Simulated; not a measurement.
**AlCo3: convergence and cost**

This session on AlCo3 sets out to sweep the smearing width on a coarse mesh.

Method: DFT r2SCAN, scalar-relativistic, plane waves, PAW.

2 further runs of the same task are left out: 1 that didn't finish, 1 set aside as unsound or not needed. Runs told in other sessions of the task aren't counted.

### 1 The structure to begin with

Symmetry: Pm-3m, No. 221, cubic system. Conventional cell: a = 3.575 Å, b = 3.575 Å, c = 3.575 Å, α = 90.00°, β = 90.00°, γ = 90.00°. Around Al (site symmetry m-3m) lie 12 Co at 2.53 Å. Co (site symmetry 4/mmm) is surrounded by 4 Al at 2.53 Å and 8 Co at 2.53 Å.

Structure file:

```cif
data_structure
_symmetry_space_group_name_H-M 'P 1'
_symmetry_Int_Tables_number 1
_cell_length_a 3.5749
_cell_length_b 3.5749
_cell_length_c 3.5749
_cell_angle_alpha 90.000
_cell_angle_beta 90.000
_cell_angle_gamma 90.000
_cell_volume 45.69
loop_
_atom_site_label
_atom_site_type_symbol
_atom_site_fract_x
_atom_site_fract_y
_atom_site_fract_z
_atom_site_occupancy
Al1 Al 0.00000 0.00000 0.00000 1
Co1 Co 0.50000 0.50000 0.00000 1
Co2 Co 0.50000 0.00000 0.50000 1
Co3 Co 0.00000 0.50000 0.50000 1
```

The structure comes from the Materials Project (structure only); it is used as listed.

### 2 The base run, which the others are set against

File input.yaml:

```yaml
crystal:
  lattice:
    - [3.574948, 0.0, 0.0]
    - [0.0, 3.574948, 0.0]
    - [0.0, 0.0, 3.574948]
  atoms:
    - { symbol: Al, position: [0.0, 0.0, 0.0] }
    - { symbol: Co, position: [0.5, 0.5, 0.0], spin: 1.81 }
    - { symbol: Co, position: [0.5, 0.0, 0.5], spin: 1.81 }
    - { symbol: Co, position: [0.0, 0.5, 0.5], spin: 1.81 }
basis:
  ecutwfc: 500
kpoints:
  mp_grid: { grid: [12, 12, 12] }
hamiltonian:
  xc: r2scan
scf:
  occupations: { method: gaussian, width: 0.1 }
output:
  forces: true
  stress: true
  eigenvalues: true
  populations: true
  write_density: true
  write_potential: true
  elf: true
  volumetric_format: npy
magnetization:
  spin_polarized: true
```


### 3 Smearing width on a coarse mesh: Gaussian 0.01 eV

File input.yaml:

```yaml
crystal:
  lattice:
    - [3.574948, 0.0, 0.0]
    - [0.0, 3.574948, 0.0]
    - [0.0, 0.0, 3.574948]
  atoms:
    - { symbol: Al, position: [0.0, 0.0, 0.0] }
    - { symbol: Co, position: [0.5, 0.5, 0.0], spin: 1.76 }
    - { symbol: Co, position: [0.5, 0.0, 0.5], spin: 1.76 }
    - { symbol: Co, position: [0.0, 0.5, 0.5], spin: 1.76 }
basis:
  ecutwfc: 500
kpoints:
  mp_grid: { grid: [6, 6, 6] }
hamiltonian:
  xc: r2scan
scf:
  occupations: { method: gaussian, width: 0.01 }
output:
  forces: true
  stress: true
  eigenvalues: true
  populations: true
magnetization:
  spin_polarized: true
```

On the command line:

```bash
$ dft run input.yaml --threads 1 --pin off --max-ram 2560MiB --backend cpu --events-out ev --progress --plain --runs-dir out
```

Log:

```text
Warning: RAYON_NUM_THREADS=1 ignored (pool sized by the plan → 1); use --threads N
Engine: dft, x86_64-unknown-linux-gnu
Pseudopotentials: kind: paw
Pseudopotential: Al, paw, valence charge 3, recommended cutoff 500 eV (meta_gga), Al.paw
Pseudopotential: Co, paw, valence charge 17, recommended cutoff 500 eV (meta_gga), Co.paw
Functional definition: r2SCAN
  parameter k0 = 0.174
  parameter k1 = 0.065
  parameter a1 = 4.9479
  exchange = r2scan_x(k0 = k0, k1 = k1, a1 = a1)
  correlation = r2scan_c
Crystal: 4 atoms, lattice volume = 45.689 Å³
Basis set: ecut = 500 eV, 1189 PW (Γ), exchange–correlation on 108×108×108 points (64 copies of the dense FFT grid, shifted against one another)
Bands: 36, of which v1, the nominal top of the filled ones, is band 27 counted from 1 (26 counted from 0)
Symmetry: 48 space group operations
Space group: Pm-3m (ITA 221), of the structure as read, at distance tolerance 3.6e-5 Å
Magnetic group: BNS 221.92 (UNI 1594), of the structure as read, at distance tolerance 3.6e-5 Å
k-points: 20 of 216
Non-local potential: Al, projectors of the file, l = 0: 2, l = 1: 2, l = 2: 1
Non-local potential: Co, projectors of the file, l = 0: 3, l = 1: 2, l = 2: 3, l = 3: 1
PAW form: soft (Blöchl's): semilocal exchange-correlation on the pseudo side does not see the compensation charge
PAW frozen core: Al, regenerated for the run's functional (the file was generated under x = pbe(κ = 0.804, μ = 0.2195149727645171), c = pbe(β = 0.06672455060314922))
PAW frozen core: Co, regenerated for the run's functional (the file was generated under x = pbe(κ = 0.804, μ = 0.2195149727645171), c = pbe(β = 0.06672455060314922))
PAW one-centre angular grid: Al, 302 points (default); XC on 160 Gauss nodes
PAW one-centre angular grid: Co, 590 points (default); XC on 160 Gauss nodes
Initial density: superposition of atomic densities (chi_scale 0.1, normalization cell)
Starting moments: Σ|m| = 5.28 μB on 3 of 4 sites
Initial wavefunctions: pseudopotential atomic-orbital guess
Functional: x = r2scan, c = r2scan; τ floored in thin density (d = 2e-4 eV/Å³)
SCF iter   1: F=—  HF=-15933.533211 eV  |F-HF|=—  |Δ(HF+E_count)|=         —  Δρ=7.55e-2 (↑2.27e-2 ↓7.55e-2)  dr2=2.52e0  dr2_τ=2.84e-2  dr2_m=3.42e-1  M=4.955 μB ∫|m|=5.413 μB  β_m=1.00  ethr=3.10e-3  ⟨swp⟩=6.2  Hψ=5518  notcnv=0
Mixer restart at iter 1: flushing history
preconditioner: auto → Kerker (q_TF=auto, 2.805 Å⁻¹)  [metal: Δε(μ)=0.005 eV  Ē_g=7.988 eV  σ=0.010 eV  W_gap=0.28  n_scr=18 (ndim 8)  ℏωp=30.1 eV  f_vac=0.000  D(μ)=20.70/eV (n_scr^D=586)]
spin=Collinear: Kerker preconditioning applied to the charge; magnetization (m = ρ↑ − ρ↓) channel mixes plain (no charge-response kernel on spin).
SCF iter   2: F=—  HF=-15933.071865 eV  |F-HF|=—  |Δ(HF+E_count)|=   4.61e-1  Δρ=1.76e-2 (↑1.20e-2 ↓1.76e-2)  dr2=2.30e-1  dr2_τ=1.85e-2  dr2_m=4.13e-2  M=4.916 μB ∫|m|=5.642 μB  β_m=1.00  ethr=3.10e-3  ⟨swp⟩=2.5  Hψ=2537  notcnv=0  defer=106  κ⁻¹=1.0e0(r=1)
SCF iter   3: F=—  HF=-15934.176097 eV  |F-HF|=—  |Δ(HF+E_count)|=         —  Δρ=6.74e-2 (↑3.09e-2 ↓6.74e-2)  dr2=5.90e-1  dr2_τ=1.11e-2  dr2_m=9.10e-1  M=5.944 μB ∫|m|=6.696 μB  β_m=1.00  ethr=4.25e-4  ⟨swp⟩=2.4  Hψ=1983  notcnv=0  defer=106
Mixer restart at iter 3: flushing history
SCF iter   4: F=—  HF=-15935.323635 eV  |F-HF|=—  |Δ(HF+E_count)|=    1.15e0  Δρ=9.27e-2 (↑2.59e-2 ↓9.27e-2)  dr2=3.77e0  dr2_τ=1.52e-2  dr2_m=5.45e-1  M=4.980 μB ∫|m|=5.838 μB  β_m=1.00  ethr=9.26e-5  ⟨swp⟩=3.1  Hψ=3390  notcnv=0  defer=106
SCF iter   5: F=—  HF=-15935.208942 eV  |F-HF|=—  |Δ(HF+E_count)|=   1.15e-1  Δρ=2.30e-2 (↑1.78e-2 ↓2.30e-2)  dr2=7.09e-1  dr2_τ=2.71e-2  dr2_m=3.56e-3  M=4.991 μB ∫|m|=5.785 μB  β_m=1.00  ethr=9.26e-5  ⟨swp⟩=3.5  Hψ=3737  notcnv=0  defer=104  κ⁻¹=1.0e0(r=1)
SCF iter   6: F=—  HF=-15935.333916 eV  |F-HF|=—  |Δ(HF+E_count)|=   1.25e-1  Δρ=1.03e-2 (↑7.53e-3 ↓1.03e-2)  dr2=1.97e-1  dr2_τ=4.73e-4  dr2_m=2.02e-3  M=4.983 μB ∫|m|=5.739 μB  β_m=1.00  ethr=9.26e-5  ⟨swp⟩=3.0  Hψ=3116  notcnv=0  defer=104  κ⁻¹=4.0e-2(r=2)
SCF iter   7: F=—  HF=-15937.001131 eV  |F-HF|=—  |Δ(HF+E_count)|=         —  Δρ=5.16e-2 (↑8.22e-3 ↓5.16e-2)  dr2=2.25e-1  dr2_τ=1.20e-2  dr2_m=2.86e-1  M=4.880 μB ∫|m|=5.530 μB  β_m=1.00  ethr=9.26e-5  ⟨swp⟩=2.5  Hψ=2493  notcnv=0  defer=104
Mixer restart at iter 7: flushing history
SCF iter   8: F=—  HF=-15935.694489 eV  |F-HF|=—  |Δ(HF+E_count)|=    1.31e0  Δρ=1.05e-2 (↑3.19e-3 ↓1.05e-2)  dr2=5.91e-2  dr2_τ=2.65e-4  dr2_m=1.05e-2  M=4.809 μB ∫|m|=5.427 μB  β_m=1.00  ethr=9.26e-5  ⟨swp⟩=3.0  Hψ=3156  notcnv=0  defer=104
SCF iter   9: F=—  HF=-15935.696751 eV  |F-HF|=—  |Δ(HF+E_count)|=   2.26e-3  Δρ=3.73e-3 (↑3.13e-3 ↓3.73e-3)  dr2=1.79e-2  dr2_τ=1.94e-4  dr2_m=5.15e-4  M=4.811 μB ∫|m|=5.405 μB  β_m=1.00  ethr=9.26e-5  ⟨swp⟩=2.6  Hψ=2513  notcnv=0  defer=103  κ⁻¹=1.0e0(r=1)
SCF iter  10: F=—  HF=-15935.699175 eV  |F-HF|=—  |Δ(HF+E_count)|=   2.42e-3  Δρ=2.55e-3 (↑2.55e-3 ↓2.43e-3)  dr2=7.79e-3  dr2_τ=1.41e-4  dr2_m=4.63e-5  M=4.810 μB ∫|m|=5.390 μB  β_m=1.00  ethr=3.32e-5  ⟨swp⟩=2.0  Hψ=2267  notcnv=0  defer=103  κ⁻¹=3.8e-2(r=2)
SCF iter  11: F=—  HF=-15935.701234 eV  |F-HF|=—  |Δ(HF+E_count)|=   2.06e-3  Δρ=1.52e-3 (↑1.28e-3 ↓1.52e-3)  dr2=2.08e-3  dr2_τ=4.10e-5  dr2_m=1.64e-5  M=4.807 μB ∫|m|=5.380 μB  β_m=1.00  ethr=1.44e-5  ⟨swp⟩=2.1  Hψ=2310  notcnv=0  defer=103  κ⁻¹=1.4e-2(r=3)
SCF iter  12: F=—  HF=-15935.701853 eV  |F-HF|=—  |Δ(HF+E_count)|=   6.19e-4  Δρ=5.51e-4 (↑4.94e-4 ↓5.51e-4)  dr2=2.87e-4  dr2_τ=4.34e-6  dr2_m=8.10e-6  M=4.806 μB ∫|m|=5.378 μB  β_m=1.00  ethr=3.86e-6  ⟨swp⟩=2.5  Hψ=2774  notcnv=0  defer=103  κ⁻¹=6.8e-4(r=4)
SCF iter  13: F=—  HF=-15935.701745 eV  |F-HF|=—  |Δ(HF+E_count)|=   1.09e-4  Δρ=3.94e-4 (↑3.66e-4 ↓3.94e-4)  dr2=1.61e-4  dr2_τ=1.88e-6  dr2_m=2.50e-6  M=4.809 μB ∫|m|=5.378 μB  β_m=1.00  ethr=5.32e-7  ⟨swp⟩=2.8  Hψ=2630  notcnv=0  defer=103  κ⁻¹=5.0e-4(r=5)
SCF iter  14: F=—  HF=-15935.701831 eV  |F-HF|=—  |Δ(HF+E_count)|=   8.60e-5  Δρ=3.06e-4 (↑3.06e-4 ↓2.85e-4)  dr2=4.15e-5  dr2_τ=6.48e-7  dr2_m=2.65e-6  M=4.816 μB ∫|m|=5.381 μB  β_m=1.00  ethr=2.98e-7  ⟨swp⟩=2.0  Hψ=2401  notcnv=0  defer=103  κ⁻¹=3.8e-4(r=6)
SCF iter  15: F=—  HF=-15935.701873 eV  |F-HF|=—  |Δ(HF+E_count)|=   4.18e-5  Δρ=2.99e-4 (↑2.88e-4 ↓2.99e-4)  dr2=5.08e-5  dr2_τ=7.91e-7  dr2_m=2.44e-6  M=4.819 μB ∫|m|=5.380 μB  β_m=1.00  ethr=7.68e-8  ⟨swp⟩=2.0  Hψ=1957  notcnv=0  defer=103  κ⁻¹=4.4e-5(r=7)
SCF iter  16: F=—  HF=-15935.701930 eV  |F-HF|=—  |Δ(HF+E_count)|=   5.70e-5  Δρ=3.69e-4 (↑3.69e-4 ↓3.27e-4)  dr2=1.93e-5  dr2_τ=6.52e-7  dr2_m=3.66e-5  M=4.832 μB ∫|m|=5.384 μB  β_m=1.00  ethr=7.68e-8  ⟨swp⟩=2.5  Hψ=2337  notcnv=0  defer=103  κ⁻¹=4.3e-3(r=7)
SCF iter  17: F=—  HF=-15935.701562 eV  |F-HF|=—  |Δ(HF+E_count)|=   3.67e-4  Δρ=1.64e-3 (↑1.27e-3 ↓1.64e-3)  dr2=5.21e-4  dr2_τ=2.64e-5  dr2_m=6.07e-4  M=4.879 μB ∫|m|=5.399 μB  β_m=1.00  ethr=3.57e-8  ⟨swp⟩=3.0  Hψ=3644  notcnv=0  defer=103
Mixer restart at iter 17: flushing history
SCF iter  18: F=—  HF=-15935.701899 eV  |F-HF|=—  |Δ(HF+E_count)|=   3.36e-4  Δρ=7.31e-4 (↑6.59e-4 ↓7.31e-4)  dr2=2.84e-4  dr2_τ=8.10e-6  dr2_m=4.41e-6  M=4.879 μB ∫|m|=5.401 μB  β_m=1.00  ethr=3.57e-8  ⟨swp⟩=2.2  Hψ=2810  notcnv=0  defer=103  κ⁻¹=1.0e0(r=1)
SCF iter  19: F=—  HF=-15935.702057 eV  |F-HF|=—  |Δ(HF+E_count)|=   1.59e-4  Δρ=5.45e-4 (↑5.21e-4 ↓5.45e-4)  dr2=1.70e-4  dr2_τ=5.73e-6  dr2_m=2.98e-7  M=4.880 μB ∫|m|=5.401 μB  β_m=1.00  ethr=3.57e-8  ⟨swp⟩=2.0  Hψ=2715  notcnv=0  defer=103  κ⁻¹=4.1e-2(r=2)
SCF iter  20: F=—  HF=-15935.702251 eV  |F-HF|=—  |Δ(HF+E_count)|=   1.94e-4  Δρ=2.92e-4 (↑2.65e-4 ↓2.92e-4)  dr2=7.28e-5  dr2_τ=1.75e-6  dr2_m=2.09e-7  M=4.880 μB ∫|m|=5.402 μB  β_m=1.00  ethr=3.57e-8  ⟨swp⟩=2.1  Hψ=2782  notcnv=0  defer=103  κ⁻¹=4.0e-3(r=3)
SCF iter  21: F=—  HF=-15935.702272 eV  |F-HF|=—  |Δ(HF+E_count)|=   2.08e-5  Δρ=1.13e-4 (↑7.13e-5 ↓1.13e-4)  dr2=1.59e-5  dr2_τ=1.99e-7  dr2_m=3.17e-7  M=4.880 μB ∫|m|=5.402 μB  β_m=1.00  ethr=3.57e-8  ⟨swp⟩=2.0  Hψ=2651  notcnv=0  defer=103  κ⁻¹=1.7e-3(r=4)
SCF iter  22: F=—  HF=-15935.702265 eV  |F-HF|=—  |Δ(HF+E_count)|=   7.11e-6  Δρ=5.69e-5 (↑4.84e-5 ↓5.69e-5)  dr2=2.48e-6  dr2_τ=6.93e-8  dr2_m=4.50e-8  M=4.880 μB ∫|m|=5.403 μB  β_m=1.00  ethr=2.95e-8  ⟨swp⟩=2.3  Hψ=2117  notcnv=0  defer=103  κ⁻¹=2.6e-4(r=5)
SCF iter  23: F=—  HF=-15935.702267 eV  |F-HF|=—  |Δ(HF+E_count)|=   2.54e-6  Δρ=3.86e-5 (↑3.70e-5 ↓3.86e-5)  dr2=1.07e-6  dr2_τ=2.78e-8  dr2_m=1.04e-8  M=4.880 μB ∫|m|=5.403 μB  β_m=1.00  ethr=4.60e-9  ⟨swp⟩=2.0  Hψ=2044  notcnv=0  defer=103  κ⁻¹=1.4e-4(r=6)
SCF iter  24: F=—  HF=-15935.702268 eV  |F-HF|=—  |Δ(HF+E_count)|=   7.93e-7  Δρ=1.86e-5 (↑1.86e-5 ↓1.33e-5)  dr2=1.28e-7  dr2_τ=2.57e-9  dr2_m=3.29e-8  M=4.880 μB ∫|m|=5.402 μB  β_m=1.00  ethr=1.99e-9  ⟨swp⟩=2.0  Hψ=2523  notcnv=0  defer=103  κ⁻¹=5.3e-5(r=7)
SCF iter  25: F=—  HF=-15935.702269 eV  |F-HF|=—  |Δ(HF+E_count)|=   4.01e-7  Δρ=1.09e-5 (↑7.43e-6 ↓1.09e-5)  dr2=5.13e-8  dr2_τ=1.29e-9  dr2_m=3.99e-9  M=4.880 μB ∫|m|=5.402 μB  β_m=1.00  ethr=2.37e-10  ⟨swp⟩=2.0  Hψ=2522  notcnv=0  defer=103  κ⁻¹=6.2e-6(r=8)
SCF iter  26: F=-15935.702269 eV  HF=-15935.702269 eV  |F-HF|=5.78e-9  |Δ(HF+E_count)|=   6.11e-8  Δρ=5.13e-6 (↑3.15e-6 ↓5.13e-6)  dr2=1.46e-8  dr2_τ=2.19e-10  dr2_m=8.58e-10  M=4.880 μB ∫|m|=5.403 μB  ethr=9.49e-11  ⟨swp⟩=7.5  Hψ=6291  notcnv=0
SCF 1 converged in 26 iterations: F = -15935.702269 eV  dr2 = 1.46e-8
at 1 of the mixer's solves, the last at iteration 16, it left a direction of its history that read negative out of its fit and stepped the other way along it
this state was not tested for a lower state beside it, because the mixer in use, unlike msr1, does not test its closes by its own steps (another_mixer; see scf.mixing.algorithm and scf.lower_state_search)
SCF converged after 26 iterations
Magnetization: 4.8798 μB (29.4399 up, 24.5601 down)
Absolute magnetization: 5.4027 μB (∫|ρ↑−ρ↓|, with the PAW one-centre terms)
Spin contamination: 0.1553 ħ² per cell (⟨S²⟩ above its minimum at these occupations)
Per-site moments (μB) at R_I (Å): [(-0.05308520443862828, 1.0427463639405803), (1.7066828240428424, 1.0427463639405803), (1.7066828240428429, 1.0427463639405803), (1.7066828240428429, 1.0427463639405803)]
Free energy (F): -15935.702269 eV
Harris-Foulkes:  -15935.702269 eV  (|F-HF|=5.78e-9)
Internal energy: -15935.702021 eV  (E = F + TS)
E sigma→0 (E₀):  -15935.702145 eV
Entropy (-TS):   -0.000248 eV (-0.062 meV/atom)
Fermi energy:    16.368406 eV
--- Per-component energies (eV) ---
  E_band       = -899.020623
  E_kinetic    = 1388.065352
  E_local      = -10035.549224  (includes V_loc(G=0)·N_el)
  E_nonlocal   = 1385.456462
  E_hartree    = 4286.337165
  E_xc         = -510.598157
  E_vxc        = -722.580238  (∫ρ·V_xc dr)
  E_paw        = -5049.527464  (= ΣΔE_a)
  E_vpaw       = -1532.758393  (= ΣTr[D̂ρ^β])
  E_aug_tail   = 0.000114  (compensation charges beyond the density's cutoff)
  E_vtau       = 45.682397  (kinetic-family band-sum trace: ∫τ·v_τ [+ j·A + Jᵃ·Aᵃ] dr)
  E_ewald      = -7398.940542
  E_core_change = -0.945727  (= ΣΔE_core)
  E_smearing   = -0.000248  (= −TS)
  E_closure    = -0.000000  (closes the sum)
  Σ components = -15935.702269   (vs F -15935.702269, Δ=0.00e0)
--- Forces (eV/Å), atoms counted from 1 ---
  atom   1  Al     0.00000000     0.00000000    -0.00000000
  atom   2  Co     0.00000000    -0.00000000    -0.00000000
  atom   3  Co     0.00000000    -0.00000000     0.00000000
  atom   4  Co     0.00000000     0.00000000    -0.00000000
  max |Σ_I F_I| component: 1.67e-28 eV/Å
--- Stress (GPa, compression-positive) ---
        3.429713       0.000000       0.000000
        0.000000       3.429713       0.000000
        0.000000      -0.000000       3.429713
  P = ⅓ Tr σ = 3.4297 GPa (34.297 kbar)
--- Band table (eV; the first three rows and the last of 40) ---
  k-point 0 ↑: bands = ["-83.8245", "-83.7818", "-83.7818", "-45.9242", "-45.9242", "-45.9242", "-45.4665", "-45.4665", "-45.4665", "-45.4570", "-45.4570", "-45.4570", "5.4737", "10.0570", "11.1523", "11.1523", "11.8257", "11.8257", "11.8257", "13.7525", "13.7525", "14.0605", "14.0605", "14.0605", "14.5300", "15.3534", "15.3534", "15.3534", "16.6477", "16.6477", "16.6477", "22.5420", "22.5420", "23.2016", "28.4095", "28.4095"]
  k-point 1 ↑: bands = ["-83.8219", "-83.7842", "-83.7817", "-45.9219", "-45.9219", "-45.9202", "-45.4718", "-45.4672", "-45.4672", "-45.4586", "-45.4586", "-45.4575", "5.8263", "10.1930", "11.0181", "11.3623", "11.9013", "11.9013", "11.9043", "13.6054", "13.7503", "13.8643", "13.8643", "13.9717", "14.4038", "14.8250", "14.8250", "15.2669", "15.3537", "17.6217", "17.6217", "22.5172", "23.0338", "24.7786", "26.8229", "26.8229"]
  k-point 2 ↑: bands = ["-83.8154", "-83.7907", "-83.7817", "-45.9172", "-45.9172", "-45.9120", "-45.4827", "-45.4696", "-45.4696", "-45.4611", "-45.4611", "-45.4585", "6.8409", "10.0105", "10.7728", "11.8866", "12.0863", "12.0978", "12.0978", "13.2428", "13.4256", "13.4256", "13.6323", "13.6968", "13.7692", "14.0987", "14.3422", "14.3422", "15.3544", "19.3930", "19.3930", "22.4553", "23.4717", "24.0686", "24.0686", "25.5746"]
  k-point 19 ↓: bands = ["-81.0264", "-81.0264", "-81.0264", "-43.0448", "-43.0309", "-43.0309", "-43.0309", "-42.8502", "-42.8502", "-42.8502", "-42.7765", "-42.7765", "10.0414", "12.0765", "12.0765", "12.0765", "13.4668", "13.4668", "13.4668", "15.1648", "15.1804", "15.1804", "15.1804", "15.6982", "15.6982", "16.8566", "16.8566", "16.8566", "17.7011", "17.7011", "17.7011", "20.3071", "21.1927", "21.1927", "21.1927", "34.6761"]
--- Löwdin populations: 4 sites ---
  site symbol       q [e]    m [muB]
     0     Al      3.7772    -0.1031
     1     Co     16.5378     1.7017
     2     Co     16.5378     1.7017
     3     Co     16.5378     1.7017
  spilling = 0.011285 (of n_electrons = 54.000000)
```

Wall time 54 s (1 thread of Intel Xeon at 2.50GHz (Skylake/Cascade Lake), shared host); peak memory 0.48 GiB.

Read-out: -3983.9255 eV/atom at zero smearing, pressure 3.43 GPa and no gap on the mesh. Site moments in spheres: Al -0.05, Co +1.71 (×3) μB; cell moment 4.88 μB. The log warns that the state wasn't tested for a lower one.

(Continued in part 2 of 4.)
